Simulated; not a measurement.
# YbB6 (Pm-3m): equation of state

How stiff is YbB6 (Pm-3m)? Energies and pressures are computed at volumes on both sides of the relaxed cell and fitted.

The COD entry's cell or inner coordinates are ideal or old and differ from later refinements, so a difference from it is no clean test against experiment.

Computed with an electronic-structure code (DFT PBEsol, scalar-relativistic, plane waves, PAW, unless a step's input says otherwise).

### 1 The structure to begin with

It takes space group Pm-3m (No. 221, cubic). The conventional cell has a = 4.097 Å, b = 4.097 Å, c = 4.097 Å, α = 90.00°, β = 90.00°, γ = 90.00°. Yb (site symmetry m-3m) is surrounded by 24 B at 3.01 Å. B (site symmetry 4mm) is surrounded by 5 B at 1.64 to 1.74 Å.

As a file:

```cif
data_structure
_symmetry_space_group_name_H-M 'Pm-3m'
_symmetry_Int_Tables_number 221
_cell_length_a 4.0973
_cell_length_b 4.0973
_cell_length_c 4.0973
_cell_angle_alpha 90.000
_cell_angle_beta 90.000
_cell_angle_gamma 90.000
_cell_volume 68.78
loop_
_atom_site_label
_atom_site_type_symbol
_atom_site_symmetry_multiplicity
_atom_site_Wyckoff_symbol
_atom_site_fract_x
_atom_site_fract_y
_atom_site_fract_z
_atom_site_occupancy
Yb1 Yb 1 a 0.00000 0.00000 0.00000 1
B1 B 6 f 0.20021 0.50000 0.50000 1
```

An earlier run at PBEsol left this cell at 9.826 Å³/atom and -0.04 GPa (8×8×8 mesh).

Volume factors to run: 0.980, 1.020, 0.960, 1.040.

### 2 Scaling the volume by 0.980

Input file input.yaml:

```yaml
crystal:
  lattice:
    - [4.0697854477, 0.0, 0.0]
    - [0.0, 4.0697854477, 0.0]
    - [0.0, 0.0, 4.0697854477]
  atoms:
    - { symbol: Yb, position: [0.0, 0.0, 0.0] }
    - { symbol: B, position: [0.2002140109, 0.5, 0.5] }
    - { symbol: B, position: [0.5, 0.2002140109, 0.5] }
    - { symbol: B, position: [0.7997859891, 0.5, 0.5] }
    - { symbol: B, position: [0.5, 0.7997859891, 0.5] }
    - { symbol: B, position: [0.5, 0.5, 0.2002140109] }
    - { symbol: B, position: [0.5, 0.5, 0.7997859891] }
basis:
  ecutwfc: 420
  ecutrho_ratio: 4
kpoints:
  mp_grid: { grid: [8, 8, 8] }
hamiltonian:
  xc: pbesol
scf:
  occupations: { method: gaussian, width: 0.05 }
output:
  forces: true
  stress: true
  eigenvalues: true
relax:
  f_tol: 0.01
  max_steps: 40
```

Command:

```console
> dft run input.yaml --threads 2 --pin off --max-ram 5120MiB --backend cpu --events-out ev --progress --plain --runs-dir out
```

The runs that follow: At 1.020 of the relaxed volume; Scaling the volume by 0.960; Scaling the volume by 1.040.

Before running it: what results should come out? Wanted: V0; B0; B0′; scatter of the fit.

**Answer**, as computed:

| quantity | value |
| --- | --- |
| V0 | 9.824 Å³/atom |
| B0 | 159 GPa |
| B0′ | 3.8 |
| scatter of the fit | 0.005 meV/atom |

**Reading.** A third-order Birch–Murnaghan fit puts the minimum at 9.82 Å³/atom with a bulk modulus of 159 GPa. One per cent of compression takes about 1.6 GPa. These are values at 0 K without zero-point motion. No U acts on the 4f shell, so its levels can lie too near the Fermi level. Spin–orbit coupling is left out, though the cell holds Yb; it splits the 4f levels.

**Sources of the measured values.**

Q: How large is the band gap?
A: Photoemission at 30 K on a potassium-dosed (110) facet of an Al-flux crystal gives 0.32 eV at X, from non-parabolic fits by eye; both bands shift rigidly on dosing, so the source takes this as the bulk gap [2]. On (001) cleaves, the valence band top lies about 250 meV below the Fermi level in one sample (18 K), and the conduction band bottom about 80 meV below it in another (20 K); allowing for their different chemical potentials, the source puts the bulk gap at probably 0.1 eV or so [1]. Joining edges from two samples, with poor kz resolution for the conduction band, may explain part of the disagreement.

Q: What are the band edges like at X?
A: With s-polarized light at 30 K, the valence band maximum is found 0.35 eV below the Fermi level [2]. Two-band k·p fits with a gap of 0.3 eV give masses of 0.12 mₑ for the valence band and, after dosing, 0.1 mₑ for the conduction band [2].

Q: Where are the 4f states, and what is the ytterbium valence?
A: The 4f peaks lie about 1 and 2.3 eV below the Fermi level at 6 K [1], and at 1.05 and 2.3 eV at 30 K [2]. These are energies of the ionized 4f¹³ final state, so ground-state f eigenvalues need not match them. X-ray absorption under pressure shows the Yb²⁺ L₃ peak at 8939.8 eV and no visible Yb³⁺ peak, which points to mainly divalent ytterbium [3].

Q: What does pressure do?
A: Four-probe resistance of an Al-flux crystal indicates a change from insulator to metal near 10 GPa and back to an insulator near 15 GPa [3].

Q: What is the lattice parameter?
A: An experimental value quoted from earlier work is 4.1792 Å [2]. This is unusually large; most reported values are smaller by roughly 0.03 Å.

Sources

[1] "Angle-resolved Photoemission Spectroscopy Study on the Surface States of the Correlated Topological Insulator YbB6" (2014, arXiv:1404.6217)
[2] "Electronic structure of YbB$_{6}$: Is it a Topological Insulator or not?" (2015, arXiv:1508.07212)
[3] "Pressure-induced quantum phase transitions in topological insulator YbB6" (2015, arXiv:1501.03901)

Wall time of the runs with 7 atoms in the input, where recorded: PBEsol relaxation (4 runs), 14 to 15 s each; PBEsol single point, 51 s. They ran on 2 threads of Arm Neoverse N1. Each time covers all that its run computed. The hosts were shared with other jobs. The program was a development build.
